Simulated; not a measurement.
# C2H10GaOP: one molecule under many settings, part 2 of 2

Gaussian basis; the settings change from run to run. Earlier steps stand in the parts before.

## (6) PBEsol/aug-cc-pVDZ

This run has charge -1, multiplicity 2, restricted open-shell orbitals, atoms shaken by 0.03 Å, the search for lower states set to off.

The input, in.yaml:

```yaml
crystal:
  periodic: [false, false, false]
  atoms:
    - {symbol: C, position_ang: [-1.879891, -0.003724, 1.142646]}
    - {symbol: Ga, position_ang: [-0.114854, -0.581396, 0.259706]}
    - {symbol: C, position_ang: [1.605875, -0.859428, 1.113105]}
    - {symbol: O, position_ang: [-0.433217, -1.476425, -1.388992]}
    - {symbol: P, position_ang: [0.256395, 1.493534, -1.292221]}
    - {symbol: H, position_ang: [-1.774960, 0.865545, 1.702872]}
    - {symbol: H, position_ang: [-2.200627, -0.824847, 1.780884]}
    - {symbol: H, position_ang: [-2.585852, 0.130129, 0.397864]}
    - {symbol: H, position_ang: [2.360496, -0.947354, 0.402356]}
    - {symbol: H, position_ang: [1.523753, -1.828669, 1.678637]}
    - {symbol: H, position_ang: [1.810434, -0.070611, 1.780510]}
    - {symbol: H, position_ang: [0.268249, -1.898195, -1.618224]}
    - {symbol: H, position_ang: [0.550337, 2.926641, -1.198363]}
    - {symbol: H, position_ang: [1.284770, 1.341529, -2.251550]}
    - {symbol: H, position_ang: [-0.803229, 1.702942, -2.266330]}
basis:
  gaussian: {orbitals: aug-cc-pVDZ}
total_charge: -1
magnetization: {spin_polarized: false, initial_magnetization: 1}
hamiltonian: {xc: {name: PBEsol}}
scf: {lower_state_search: off}
output: {forces: true}
```

Launch:

```
$ dft run in.yaml --threads 2 --pin off --events-out ev --progress --plain --max-ram 32768MiB --backend cpu
```

The log of the run (excerpt; [...] marks lines left out):

```text
Functional definition: PBEsol
  name "PBEsol"
  cite "Perdew et al., Phys. Rev. Lett. 100, 136406 (2008) doi:10.1103/PhysRevLett.100.136406"
  cite "Perdew, Burke & Ernzerhof, Phys. Rev. Lett. 77, 3865 (1996) doi:10.1103/PhysRevLett.77.3865"
  parent pbesol
[...]
2055 factors; their error is unknown
[...]
mean field -65860.30123824 eV, -2420.3214287898 hartree, gradient 4.0e-6 eV, S^2 0.750000; 0 other end points of the search recorded, 0 dependent functions left out
[...]
reference -65860.30130764 eV, -2420.3214313402 hartree; 39, 38 occupied and 183, 184 virtual orbitals, 2055 factors
Total energy: -65860.30130764 eV, -2420.3214313402 hartree
Atom 0 at    -1.879891    -0.003724     1.142646 Å, force     2.525264    -2.486317    -0.251486 eV/Å
Atom 1 at    -0.114854    -0.581396     0.259706 Å, force    -1.256497     0.443219    -0.460036 eV/Å
[...]
Atom 7 at    -2.585852     0.130129     0.397864 Å, force    -1.957692     0.374903    -2.097466 eV/Å
Atom 8 at     2.360496    -0.947354     0.402356 Å, force     1.931244    -0.225407    -1.736331 eV/Å
Atom 9 at     1.523753    -1.828669     1.678637 Å, force     0.183074     0.334562    -0.067302 eV/Å
Atom 10 at     1.810434    -0.070611     1.780510 Å, force     0.454520     1.477172     1.362965 eV/Å
Atom 11 at     0.268249    -1.898195    -1.618224 Å, force     7.936156    -4.783088    -2.712955 eV/Å
Atom 12 at     0.550337     2.926641    -1.198363 Å, force    -0.095125    -0.103843     0.310125 eV/Å
Atom 13 at     1.284770     1.341529    -2.251550 Å, force     0.458555    -0.360298    -0.422172 eV/Å
Atom 14 at    -0.803229     1.702942    -2.266330 Å, force    -0.044252    -0.171420     0.060489 eV/Å
Dipole moment:    -0.777827    -0.552321     0.687439 e Å
Checks for a lower state left out: stability, starts, cluster_reference, orbital_swaps, neighbouring_geometries, increment
```

It took 14 s on 2 threads of AMD EPYC 7R13, shared host; peak memory 0.43 GiB.

Largest force 9.839 eV/Å.

## (7) wB97X-V/pcseg-2

The input, in.yaml:

```yaml
crystal:
  periodic: [false, false, false]
  atoms:
    - {symbol: C, position_ang: [-1.846916, -0.037372, 1.100286]}
    - {symbol: Ga, position_ang: [-0.160993, -0.573517, 0.236430]}
    - {symbol: C, position_ang: [1.591286, -0.870868, 1.100996]}
    - {symbol: O, position_ang: [-0.436643, -1.418998, -1.368584]}
    - {symbol: P, position_ang: [0.270060, 1.540137, -1.333743]}
    - {symbol: H, position_ang: [-1.725373, 0.864764, 1.704042]}
    - {symbol: H, position_ang: [-2.200279, -0.832895, 1.761653]}
    - {symbol: H, position_ang: [-2.620873, 0.142235, 0.351689]}
    - {symbol: H, position_ang: [2.395918, -0.953617, 0.366931]}
    - {symbol: H, position_ang: [1.572099, -1.797712, 1.680890]}
    - {symbol: H, position_ang: [1.837158, -0.058227, 1.788400]}
    - {symbol: H, position_ang: [0.321109, -1.926846, -1.663082]}
    - {symbol: H, position_ang: [0.537640, 2.921753, -1.172624]}
    - {symbol: H, position_ang: [1.261836, 1.282509, -2.303386]}
    - {symbol: H, position_ang: [-0.818029, 1.667854, -2.220497]}
basis:
  gaussian: {orbitals: pcseg-2}
hamiltonian: {xc: {name: wB97X-V}}
```

Launch:

```
$ dft run in.yaml --threads 2 --pin off --events-out ev --progress --plain --max-ram 32768MiB --backend cuda --devices 0, --max-vram 18GiB
```

The log of the run (excerpt; [...] marks lines left out):

```text
Functional definition: wB97X-V
  name "wB97X-V"
  cite "Mardirossian & Head-Gordon, Phys. Chem. Chem. Phys. 16, 9904 (2014) doi:10.1039/C3CP54374A"
  cite "Becke, J. Chem. Phys. 107, 8554 (1997) doi:10.1063/1.475007"
  cite "Vydrov & Van Voorhis, J. Chem. Phys. 133, 244103 (2010) doi:10.1063/1.3521275"
[...]
      + integral(e_c_pw_opposite_spin*poly(b97_u_opposite, cos0, cos1)) + vv10(b, c)
1656 factors; their error is unknown
434 factors; integrals over basis functions are off by at most 7.9e-6 eV
[...]
mean field -65947.79364032 eV, -2423.5367152616 hartree, gradient 6.1e-5 eV, S^2 0.000000; 0 other end points of the search recorded, 0 dependent functions left out
reference -65947.79363705 eV, -2423.5367151414 hartree; 38, 38 occupied and 269, 269 virtual orbitals, 1656 factors
Total energy: -65947.79363705 eV, -2423.5367151414 hartree
```

Run time: 11 s. Hardware: 1 × H100 (card shared with other runs) with 2 threads of AMD EPYC 7R13, shared host; peak host memory 0.92 GiB.

## (8) wB97/6-31G*

in.yaml: that of step 7 with these lines changed.

```diff
@@ -19,3 +19,3 @@
 basis:
-  gaussian: {orbitals: pcseg-2}
-hamiltonian: {xc: {name: wB97X-V}}
+  gaussian: {orbitals: "6-31G*"}
+hamiltonian: {xc: {name: wB97}}
```

Launch:

```
$ dft run in.yaml --threads 2 --pin off --events-out ev --progress --plain --max-ram 32768MiB --backend cpu
```

The log of the run (excerpt; [...] marks lines left out):

```text
Functional definition: wB97
  name "wB97"
  cite "Chai & Head-Gordon, J. Chem. Phys. 128, 084106 (2008) doi:10.1063/1.2834918"
  cite "Becke, J. Chem. Phys. 107, 8554 (1997) doi:10.1063/1.475007"
[...]
  # The coefficients of nought are those of the uniform gas.
[...]
      + integral(e_c_pw_opposite_spin*poly(b97_u_opposite, 1, cos1, cos2, cos3, cos4))
1527 factors; their error is unknown
472 factors; integrals over basis functions are off by at most 1.2e-5 eV
[...]
mean field -65946.78366351 eV, -2423.4995992984 hartree, gradient 6.5e-5 eV, S^2 0.000000; 0 other end points of the search recorded, 0 dependent functions left out
reference -65946.78364905 eV, -2423.4995987673 hartree; 38, 38 occupied and 81, 81 virtual orbitals, 1527 factors
Total energy: -65946.78364905 eV, -2423.4995987673 hartree
```

Run time: 7.5 s. Hardware: 2 threads of AMD EPYC 7R13, shared host; peak memory 0.34 GiB.

## (9) CCSD/def2-SVPD

Set apart from the defaults: relativity set to none, 1 DIIS vectors.

in.yaml: that of step 8 with these lines changed.

```diff
@@ -19,3 +19,4 @@
 basis:
-  gaussian: {orbitals: "6-31G*"}
-hamiltonian: {xc: {name: wB97}}
+  gaussian: {orbitals: def2-SVPD}
+hamiltonian: {xc: {name: HF}, pseudopotentials: {relativity: none}}
+correlation: {method: ccsd, diis_vectors: 1}
```

Launch:

```
$ dft run in.yaml --threads 2 --pin off --events-out ev --progress --plain --max-ram 32768MiB --backend cuda --devices 0, --max-vram 18GiB
```

The log of the run (excerpt; [...] marks lines left out):

```text
Functional definition: HF
  name "HF"
  cite "Fock, Z. Phys. 61, 126 (1930) doi:10.1007/BF01340294"
  parent pbe
[...]
1994 factors; integrals over basis functions are off by at most 1.1e-3 eV
[...]
mean field -65850.95762578 eV, -2419.9780573652 hartree, gradient 8.6e-6 eV, S^2 0.000000; 0 other end points of the search recorded, 0 dependent functions left out
17 core orbitals not correlated: weight in the atoms' cores, before any rotation towards them, 1.000 or more for the frozen orbitals, at most 0.000 for the correlated occupied ones
reference -65850.95762578 eV, -2419.9780573652 hartree; 21, 21 occupied and 167, 167 virtual orbitals, 1994 factors
second order -24.03038750 eV of doubles, -0.00000000 eV of singles
cycle   1  -24.57648313 eV  change   -5.5e-1 eV  update   1.3e-1
[...]
cycle  13  -25.47747621 eV  change   -2.9e-5 eV  update   2.6e-5
Total energy: -65876.43510199 eV, -2420.9143373466 hartree
```

Wall time 8.1 s (1 × H100 (card shared with other runs) with 2 threads of AMD EPYC 7R13, shared host); peak host memory 0.83 GiB.

T1 0.013.

## (10) wB97M-V/cc-pVTZ

This run has atoms shaken by 0.15 Å.

The input, in.yaml:

```yaml
crystal:
  periodic: [false, false, false]
  atoms:
    - {symbol: C, position_ang: [-1.860773, -0.077389, 1.275656]}
    - {symbol: Ga, position_ang: [-0.256331, -0.334468, 0.056290]}
    - {symbol: C, position_ang: [1.511163, -0.922685, 1.024970]}
    - {symbol: O, position_ang: [-0.372819, -1.419848, -1.342828]}
    - {symbol: P, position_ang: [0.050459, 1.550997, -1.428275]}
    - {symbol: H, position_ang: [-1.604218, 0.899256, 1.591968]}
    - {symbol: H, position_ang: [-2.383445, -1.093449, 1.524845]}
    - {symbol: H, position_ang: [-2.565962, -0.171958, 0.153080]}
    - {symbol: H, position_ang: [2.573017, -1.018893, 0.383893]}
    - {symbol: H, position_ang: [1.575921, -1.808621, 1.518630]}
    - {symbol: H, position_ang: [2.087143, -0.128899, 1.891872]}
    - {symbol: H, position_ang: [0.524630, -1.970012, -1.627239]}
    - {symbol: H, position_ang: [0.615006, 3.156277, -1.175272]}
    - {symbol: H, position_ang: [1.261504, 1.496138, -2.486180]}
    - {symbol: H, position_ang: [-0.729308, 1.528510, -2.237445]}
basis:
  gaussian: {orbitals: cc-pVTZ}
hamiltonian: {xc: {name: wB97M-V}}
output: {forces: true}
```

The command is unchanged.

The log of the run (excerpt; [...] marks lines left out):

```text
Functional definition: wB97M-V
  name "wB97M-V"
  cite "Mardirossian & Head-Gordon, J. Chem. Phys. 144, 214110 (2016) doi:10.1063/1.4952647"
  cite "Becke, J. Chem. Phys. 107, 8554 (1997) doi:10.1063/1.475007"
  cite "Vydrov & Van Voorhis, J. Chem. Phys. 133, 244103 (2010) doi:10.1063/1.3521275"
  # Of w^i u^j: cxij and so on, Table III.
[...]
  gx(w, u) = 1 - cx + cx01*u + cx10*w
  gss(w, u) = css00 + css04*u^4 + css10*w + css20*w^2 + css43*w^4*u^3
  gos(w, u) = cos00 + cos10*w + (cos20 + cos21*u)*w^2 + (cos60 + cos61*u)*w^6
[...]
      + integral(e_c_pw_mod_opposite_spin*gos(b97_w_opposite, b97_u_opposite)) + vv10(b, c)
1740 factors; their error is unknown
441 factors; integrals over basis functions are off by at most 1.5e-5 eV
[...]
Atom 5 at    -1.604218     0.899256     1.591968 Å, force    -1.273490     0.633339     1.344157 eV/Å
Atom 6 at    -2.383445    -1.093449     1.524845 Å, force     1.582552     2.400183     1.263969 eV/Å
Atom 7 at    -2.565962    -0.171958     0.153080 Å, force     1.446419     1.610901     2.853270 eV/Å
Atom 8 at     2.573017    -1.018893     0.383893 Å, force    -2.838946     0.316048     0.810407 eV/Å
Atom 9 at     1.575921    -1.808621     1.518630 Å, force    -0.664170    -2.739263     1.529908 eV/Å
Atom 10 at     2.087143    -0.128899     1.891872 Å, force    -2.159455    -1.945473    -2.243882 eV/Å
Atom 11 at     0.524630    -1.970012    -1.627239 Å, force    -3.666024     2.461653     1.410601 eV/Å
Atom 12 at     0.615006     3.156277    -1.175272 Å, force    -1.825217    -2.908052    -0.467770 eV/Å
Atom 13 at     1.261504     1.496138    -2.486180 Å, force    -1.991732    -0.497369     2.014460 eV/Å
Atom 14 at    -0.729308     1.528510    -2.237445 Å, force    -9.274052     0.527069    -9.164967 eV/Å
Dipole moment:     0.133104     0.738399    -0.540613 e Å
```

It took 16 s on 1 × H100 (card shared with other runs) with 2 threads of AMD EPYC 7R13, shared host; peak host memory 0.96 GiB.

Largest force 15.331 eV/Å, dipole 4.44 D.

## (11) The runs in one table

```csv
level,charge,multiplicity,geometry,functions,energy (eV),time
wB97X/def2-TZVPD,1,2,relaxed,301,-65944.857,14 s
PBE-QIDH/def2-mTZVP,0,1,relaxed,150,-65923.348,16 s
PBE0/pcseg-2,0,1,relaxed,307,-65939.820,4.2 s
PBEsol/pcseg-2,0,1,shaken,307,-65865.225,8 s
PBEsol/aug-cc-pVDZ,-1,2,shaken,222,-65860.301,14 s
wB97X-V/pcseg-2,0,1,relaxed,307,-65947.794,11 s
wB97/6-31G*,0,1,relaxed,119,-65946.784,7.5 s
CCSD/def2-SVPD,0,1,relaxed,205,-65876.435,8.1 s
wB97M-V/cc-pVTZ,0,1,shaken,307,-65942.653,16 s
```

## (12) Results

What follows sums up all 2 parts.

| quantity | value |
| --- | --- |
| runs | 9 |
| quickest | PBE0/pcseg-2, 4.2 s |
| slowest | wB97M-V/cc-pVTZ, 16 s |
| spread of total energies, same state and geometry | 71.4 eV |
| dipole, same state and geometry | 2.96 to 3.07 D |

**Reading.** wB97M-V/cc-pVTZ took 4 times as long as PBE0/pcseg-2. The jobs differ in tasks and options as well as level. Total energies at one charge and spin differ by 71 eV between levels, so only differences within one level mean anything. At the PBE0-D4/def2-TZVP geometry and in the same state, runs without warnings or point charges leave forces up to 0.29 eV/Å (PBE-QIDH/def2-mTZVP), against 15.3 eV/Å where the atoms were moved.
